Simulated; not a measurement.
# TiH (doublet): inputs that go wrong at distance Ti1–H2 = 3.194 Å

4 inputs are run for TiH (doublet) as typed; the log has to tell whether the result can be used and what must change.

Program: an electronic-structure code, Gaussian basis. Level of theory: the settings change from run to run. These are calculated values, not measurements.

52 further runs of the same task are left out: 33 for a known fault of the program, 12 that didn't finish, 7 set aside as unsound or not needed. Runs told in other sessions of the task aren't counted.

### 1 The system

The geometry derives from a PBE0/def2-TZVP stationary point (not a proven minimum). One bond is set to the value named and the two fragments are kept rigid.

2 atoms, charge 0, spin multiplicity 2.

Atoms are counted from 1 here; the program's logs count them from 0.

No contacts short enough for the rule that draws bonds.

### 2 Attempt 1

File in.yaml:

```yaml
crystal:
  periodic: [false, false, false]
  atoms:
    - {symbol: Ti, position_ang: [0.300000, 0.000000, 3.494000]}
    - {symbol: H, position_ang: [0.000000, 0.000000, 3.194000]}
basis:
  gaussian: {orbitals: def2-TZVP}
magnetization: {spin_polarized: false, initial_magnetization: 1}
correlation: {method: ccsd, electrons: outside_noble_gas}
```

Run with:

```console
> dft run in.yaml --threads 1 --pin off --events-out ev --progress --plain --max-ram 2393MiB
```

What it wrote:

```text
Functional definition: HF
  name "HF"
  cite "Fock, Z. Phys. 61, 126 (1930) doi:10.1007/BF01340294"
  parent pbe
  exchange = exact_x
  correlation = 0
450 factors; integrals over basis functions are off by at most 1.7e-4 eV
mean field evaluation 1: about -22983.2989 eV, gradient 4.2e1 eV
mean field evaluation 2: about -22983.4213 eV, gradient 4.1e1 eV
mean field evaluation 4: about -22986.0838 eV, gradient 3.7e0 eV
mean field evaluation 8: about -22986.1481 eV, gradient 6.2e-1 eV
mean field evaluation 16: about -22986.1546 eV, gradient 2.7e-6 eV
mean field evaluation 32: about -22986.1542 eV, gradient 1.4e-1 eV
mean field evaluation 64: about -22985.4562 eV, gradient 1.1e-1 eV
mean field evaluation 96: about -22986.0636 eV, gradient 6.0e0 eV
mean field evaluation 128: about -22985.7214 eV, gradient 7.4e0 eV
mean field evaluation 160: about -22985.4564 eV, gradient 6.1e-4 eV
mean field evaluation 192: about -22983.7870 eV, gradient 6.7e0 eV
mean field evaluation 224: about -22978.0143 eV, gradient 3.3e1 eV
mean field evaluation 256: about -22985.4457 eV, gradient 8.7e-1 eV
mean field evaluation 288: about -22984.1717 eV, gradient 5.0e-3 eV
mean field evaluation 320: about -22980.7795 eV, gradient 4.0e-3 eV
mean field evaluation 352: about -22980.4595 eV, gradient 1.6e0 eV
mean field evaluation 384: about -22980.6997 eV, gradient 1.7e-2 eV
mean field evaluation 416: about -22980.3943 eV, gradient 1.5e-2 eV
mean field evaluation 448: about -22980.2149 eV, gradient 6.5e-2 eV
mean field evaluation 480: about -22980.5983 eV, gradient 7.3e-2 eV
mean field evaluation 512: about -22984.1703 eV, gradient 2.8e-1 eV
mean field evaluation 544: about -22982.9507 eV, gradient 4.6e-1 eV
mean field evaluation 576: about -22986.1484 eV, gradient 6.0e-1 eV
mean field evaluation 608: about -22985.4564 eV, gradient 1.2e-2 eV
mean field evaluation 640: about -22980.6999 eV, gradient 7.5e-3 eV
mean field evaluation 672: about -22980.6999 eV, gradient 6.6e-3 eV
mean field evaluation 704: about -22986.1352 eV, gradient 1.2e0 eV
mean field evaluation 736: about -22982.1481 eV, gradient 2.6e1 eV
mean field evaluation 768: about -22979.3933 eV, gradient 1.9e-1 eV
mean field evaluation 800: about -22981.3272 eV, gradient 9.2e-2 eV
mean field evaluation 832: about -22980.5882 eV, gradient 2.2e-1 eV
mean field evaluation 864: about -22980.2150 eV, gradient 3.8e-3 eV
mean field evaluation 896: about -22974.4938 eV, gradient 5.2e1 eV
mean field evaluation 928: about -22981.4043 eV, gradient 7.6e0 eV
mean field evaluation 960: about -22978.0464 eV, gradient 1.9e0 eV
mean field evaluation 992: about -22984.1717 eV, gradient 1.2e-4 eV
mean field evaluation 1024: about -22980.3732 eV, gradient 5.2e-3 eV
mean field evaluation 1056: about -22981.3245 eV, gradient 2.7e-1 eV
mean field evaluation 1088: about -22980.7042 eV, gradient 5.0e-1 eV
mean field evaluation 1120: about -22978.3011 eV, gradient 1.5e0 eV
mean field -22986.15463843 eV, -844.7256023872 hartree, gradient 2.7e-6 eV, S^2 0.750000; 16 other end points of the search recorded, 0 dependent functions left out
mean field evaluation 1152: about -22980.2097 eV, gradient 2.0e1 eV
mean field evaluation 1184: about -22985.4847 eV, gradient 1.0e0 eV
mean field evaluation 1216: about -22986.1390 eV, gradient 1.9e0 eV
determinant -22986.15463843 eV, -844.7256023872 hartree, with singles and doubles -22988.07108359 eV, -844.7960304476 hartree
determinant -22985.45642846 eV, -844.6999436440 hartree, with singles and doubles -22987.22901589 eV, -844.7650850304 hartree
determinant -22984.17167553 eV, -844.6527298447 hartree, with singles and doubles -22986.35804823 eV, -844.7330775592 hartree
determinant -22982.95587295 eV, -844.6080499239 hartree, with singles and doubles -22984.96608414 eV, -844.6819238225 hartree
9 core orbitals not correlated: weight in the atoms' cores, before any rotation towards them, 0.939 or more for the frozen orbitals, at most 0.074 for the correlated occupied ones
reference -22986.15463843 eV, -844.7256023872 hartree; 3, 2 occupied and 39, 40 virtual orbitals, 450 factors
second order -1.47116563 eV of doubles, -0.00355909 eV of singles
cycle   1  -1.89469616 eV  change   -1.3e-1 eV  update   2.8e-2
cycle   2  -1.90727918 eV  change   -1.3e-2 eV  update   8.3e-3
cycle   3  -1.91180159 eV  change   -4.5e-3 eV  update   3.7e-3
cycle   4  -1.91408676 eV  change   -2.3e-3 eV  update   2.0e-3
cycle   5  -1.91466166 eV  change   -5.7e-4 eV  update   1.2e-3
cycle   6  -1.91487063 eV  change   -2.1e-4 eV  update   7.1e-4
cycle   7  -1.91506979 eV  change   -2.0e-4 eV  update   4.0e-4
cycle   8  -1.91521087 eV  change   -1.4e-4 eV  update   2.0e-4
cycle   9  -1.91524040 eV  change   -3.0e-5 eV  update   1.1e-4
cycle  10  -1.91522034 eV  change    2.0e-5 eV  update   5.9e-5
cycle  11  -1.91520594 eV  change    1.4e-5 eV  update   3.5e-5
cycle  12  -1.91520320 eV  change    2.7e-6 eV  update   2.3e-5
cycle  13  -1.91520565 eV  change   -2.5e-6 eV  update   1.4e-5
cycle  14  -1.91520543 eV  change    2.2e-7 eV  update   7.0e-6
cycle  15  -1.91520493 eV  change    5.0e-7 eV  update   4.3e-6
Total energy: -22988.06984336 eV, -844.7959848702 hartree
```

Run time: 6 s. Hardware: 1 thread of Arm Neoverse V1, shared host.

**Diagnosis.** The run converged, which proves nothing about the input. One atom lies on top of another. The shortest distance is 0.42 Å, against 3.19 Å in the geometry of step 1. Its energy belongs to another geometry. To mend it, restore its position.

### 3 Attempt 2

File in.yaml:

```yaml
crystal:
  periodic: [false, false, false]
  atoms:
    - {symbol: Ti, position_ang: [0.000000, 0.000000, 0.000000]}
    - {symbol: H, position_ang: [0.000000, 0.000000, 3.194000]}
basis:
  gaussian: {orbitals: def2-TZVP, point_charges: [{charge: -0.50, position_ang: [2.585, -0.451, -0.584]}]}
magnetization: {spin_polarized: false, initial_magnetization: 1}
correlation: {active_space: {ras: {orbitals: [2, 1, 39], electrons: 6, max_holes: 2, max_particles: 2}, fixed_orbitals: true}}
```

Launched as before.

What it wrote:

```text
Functional definition: HF
  name "HF"
  cite "Fock, Z. Phys. 61, 126 (1930) doi:10.1007/BF01340294"
  parent pbe
  exchange = exact_x
  correlation = 0
450 factors; integrals over basis functions are off by at most 3.8e-4 eV
mean field evaluation 1: about -23090.8744 eV, gradient 2.8e1 eV
mean field evaluation 2: about -23090.8766 eV, gradient 2.8e1 eV
mean field evaluation 4: about -23096.3487 eV, gradient 2.0e1 eV
mean field evaluation 8: about -23097.7027 eV, gradient 5.2e0 eV
mean field evaluation 16: about -23097.8034 eV, gradient 1.5e-3 eV
mean field evaluation 32: about -23097.8012 eV, gradient 9.9e-2 eV
mean field evaluation 64: about -23097.7406 eV, gradient 2.6e-1 eV
mean field evaluation 96: about -23097.8022 eV, gradient 6.1e-1 eV
mean field evaluation 128: about -23097.0142 eV, gradient 1.9e0 eV
mean field evaluation 160: about -23097.7845 eV, gradient 3.5e-1 eV
mean field evaluation 192: about -23097.8033 eV, gradient 9.6e-3 eV
mean field evaluation 224: about -23073.8210 eV, gradient 7.6e1 eV
mean field -23097.80341261 eV, -848.8286191601 hartree, gradient 9.3e-7 eV, S^2 0.750000; 10 other end points of the search recorded, 0 dependent functions left out
reference -23097.80341261 eV, -848.8286191601 hartree; 12, 11 occupied and 39, 40 virtual orbitals, 450 factors
Error: 6 electrons in 42 orbitals form no window around the highest filled level of the reference
```

Wall time 3.6 s (1 thread of Arm Neoverse V1, shared host).

Diagnosis: The run stopped with an error. The electron count of the restricted space is wrong. Cure: count the correlated electrons again.

### 4 Attempt 3

File in.yaml:

```yaml
crystal:
  periodic: [false, false, false]
  atoms:
    - {symbol: Ti, position_ang: [0.300000, 0.000000, 3.494000]}
    - {symbol: H, position_ang: [0.000000, 0.000000, 3.194000]}
basis:
  gaussian: {orbitals: 6-31G}
magnetization: {spin_polarized: false, initial_magnetization: 1}
correlation: {method: sc_nevpt2, electrons: all, active_space: {window: {electrons: 7, orbitals: 5}}}
output: {forces: true}
```

The command is unchanged.

What it wrote:

```text
Functional definition: HF
  name "HF"
  cite "Fock, Z. Phys. 61, 126 (1930) doi:10.1007/BF01340294"
  parent pbe
  exchange = exact_x
  correlation = 0
436 factors; integrals over basis functions are off by at most 1.3e-4 eV
mean field evaluation 1: about -22978.6928 eV, gradient 1.9e1 eV
mean field evaluation 2: about -22978.7024 eV, gradient 1.9e1 eV
mean field evaluation 4: about -22979.5186 eV, gradient 1.6e0 eV
mean field evaluation 8: about -22979.5372 eV, gradient 6.7e-1 eV
mean field evaluation 16: about -22979.5470 eV, gradient 2.9e-5 eV
mean field evaluation 32: about -22977.3190 eV, gradient 4.7e-2 eV
mean field evaluation 64: about -22979.5375 eV, gradient 2.9e-1 eV
mean field evaluation 96: about -22979.5451 eV, gradient 6.6e-1 eV
mean field -22979.54702200 eV, -844.4827769621 hartree, gradient 4.2e-6 eV, S^2 0.750000; 11 other end points of the search recorded, 0 dependent functions left out
reference -22979.54702200 eV, -844.4827769621 hartree; 12, 11 occupied and 19, 20 virtual orbitals, 436 factors
state -22980.04476579 eV, -844.5010687089 hartree
state -22980.04476579 eV, -844.5010687089 hartree; corrected -22983.92583015 eV, -844.6436951936 hartree
state -22980.01264277 eV, -844.4998882098 hartree
state -22980.01264277 eV, -844.4998882098 hartree; corrected -22983.90454601 eV, -844.6429130158 hartree
state -22980.04476579 eV, -844.5010687089 hartree; corrected -22983.92583015 eV, -844.6436951936 hartree
state -22979.89211694 eV, -844.4954589673 hartree
state -22979.89211694 eV, -844.4954589673 hartree; corrected -22983.87352912 eV, -844.6417731662 hartree
state -22980.04476579 eV, -844.5010687089 hartree; corrected -22983.92583015 eV, -844.6436951936 hartree
the calculation of the forces begins
WARN: the results are in doubt because close orbitals or states may skew the forces
Total energy: -22983.92583015 eV, -844.6436951936 hartree
Atom 0 at     0.300000     0.000000     3.494000 Å, force   520.911046     0.000002   520.911046 eV/Å
Atom 1 at     0.000000     0.000000     3.194000 Å, force  -520.911046    -0.000002  -520.911046 eV/Å
Dipole moment:     0.136591     0.003000     0.136591 e Å
In doubt: close orbitals or states may skew the forces
```

Run time: 5.5 s. Hardware: 1 thread of Arm Neoverse V1, shared host.

What is wrong: The run converged, which proves nothing about the input. One atom lies on top of another. The shortest distance is 0.42 Å, against 3.19 Å in the geometry of step 1. Its energy belongs to another geometry. Fix: restore its position.

### 5 Attempt 4

File in.yaml:

```yaml
crystal:
  periodic: [false, false, false]
  atoms:
    - {symbol: Ti, position_ang: [0.000000, 0.000000, 0.000000]}
    - {symbol: H, position_ang: [0.000000, 0.000000, 3.194000]}
basis:
  gaussian: {orbitals: STO-3G}
magnetization: {spin_polarized: false, initial_magnetization: 2}
correlation: {method: bccd_t, electrons: valence}
output: {forces: true}
```

Same command.

What it wrote:

```text
Error: a molecule whose nuclei and cores have a total charge of 23 cannot have a net charge of 0 together with 2 unpaired electrons
```

Run time: 0.03 s. Hardware: 1 thread of Arm Neoverse V1, shared host.

Diagnosis: The run was refused. The number of unpaired electrons doesn't fit the electron count. Cure: make charge and initial_magnetization agree.

### 6 How the runs ended

```tsv
attempt	level	ended	cause	time
1	CCSD on ROHF/def2-TZVP	converged	one atom lies on top of another	6 s
2	CISD/def2-TZVP	stopped by an error	the electron count of the restricted space is wrong	3.6 s
3	NEVPT2(7,5)/6-31G	converged	one atom lies on top of another	5.5 s
4	BCCD(T) on ROHF/STO-3G	refused	the number of unpaired electrons doesn't fit the electron count	0.03 s
```

2 converged, 1 stopped by an error, 1 refused. The input that converges on a wrong geometry or spin is the dangerous one: no error points at it, so geometry and ⟨S²⟩ have to be checked.
